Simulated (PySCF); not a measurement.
# LiI: bond curves at several levels of theory

What are the lowest state that PBE0 finds, the bond length, vibrational wavenumber and bond energy of LiI, and how much do these hang on the method?

Computed with PySCF 2.14.0. Level: Li def2-SVPD, I def2-SVPD with ECP28, scalar-relativistic core potentials.

1 further run of the same task is left out (it didn't finish).

### 1 Input

A driver script around PySCF takes these settings:

```json
{"atoms": "Li, I", "charge": "0", "basis": "Li def2-SVPD, I def2-SVPD with ECP28", "Hamiltonian": "scalar-relativistic core potentials", "basis functions": "47", "electrons treated": "28", "masses in u": "7.0160, 126.9045", "levels": "PBE0, PBE, r²SCAN, r²SCANh, LDA, B2PLYP, CAM-B3LYP, HF, MP2, SCS-MP2, CCSD, CCSD(T)", "grid": "80 radial by 434 angular points", "occupations": "held fixed by the projection of orbital angular momentum", "dissociation limit": "Li + I, each in its ground configuration", "starting distance in angstrom": "2.595", "values of 2S to try": "0, 2"}
```

Command:

```console
$ OMP_NUM_THREADS=1 python dia.py task.json out
```

Further steps of the session: First curve: PBE0; PBE (GGA); r²SCAN; r²SCANh; LDA (local density); B2PLYP (double hybrid); CAM-B3LYP (range-separated hybrid); RHF (mean field); Correlated methods on the Hartree–Fock reference.

What does the calculation give? Wanted: for each run, Re; ωe; De; μ.

**Answer**, as computed:

Lowest PBE0 solution found, without spin–orbit coupling: ¹Σ⁺ (singlet), closed shell. The other levels ran on it alone.

```csv
level,Re (Å),ωe (cm⁻¹),De (eV),μ (D)
RHF,2.431,484,2.90,-7.87
RHF-MP2,2.435,475,3.67,n/a
RHF-SCS-MP2,2.436,474,3.59,n/a
RHF-CCSD,2.435,475,3.56,n/a
RHF-CCSD(T),2.437,472,3.59,n/a
LDA,2.373,497,4.19,-7.01
PBE,2.399,487,3.76,-7.07
r²SCAN,2.411,484,3.88,-7.43
r²SCANh,2.409,486,3.87,-7.46
PBE0,2.394,495,3.77,-7.29
CAM-B3LYP,2.382,501,3.78,-7.29
B2PLYP,2.406,488,3.75,-7.48
measured,2.391924,498.16,n/a,n/a
```

De is counted to Li + I in their ground configurations. A positive dipole means Li(−)I(+).

Measured values: Huber and Herzberg, Constants of Diatomic Molecules, 1979.

Differences from the measured constants:

```csv
level,Re (mÅ),ωe (%)
RHF,+39,-2.9
RHF-MP2,+43,-4.6
RHF-SCS-MP2,+44,-4.8
RHF-CCSD,+43,-4.7
RHF-CCSD(T),+45,-5.2
LDA,-19,-0.3
PBE,+7,-2.2
r²SCAN,+19,-2.8
r²SCANh,+17,-2.3
PBE0,+2,-0.7
CAM-B3LYP,-10,+0.5
B2PLYP,+14,-2.0
```

What this shows: Against the measured constants, the bond length is nearest at PBE0 (+2 mÅ) and farthest at RHF-CCSD(T) (+45 mÅ); the wavenumber is nearest at LDA (-0.3 %) and farthest at RHF-CCSD(T) (-5.2 %). In a basis this small the correlated methods are far from their limit, so the ranking is that of method and basis together. Among the levels with a De in the table, it runs from 2.90 eV (RHF) to 4.19 eV (LDA).

Correlated steps freeze 4 core orbitals. Spin–orbit coupling is left out, which matters for elements this heavy, above all for dissociation energies. B2PLYP dipoles, levels and charges come from its SCF part alone.

**Sources of the measured values.**

Huber and Herzberg, Constants of Diatomic Molecules, 1979 reports, for the gas: bond length Re 2.39192 Å; harmonic wavenumber ωe 498.16 cm⁻¹.
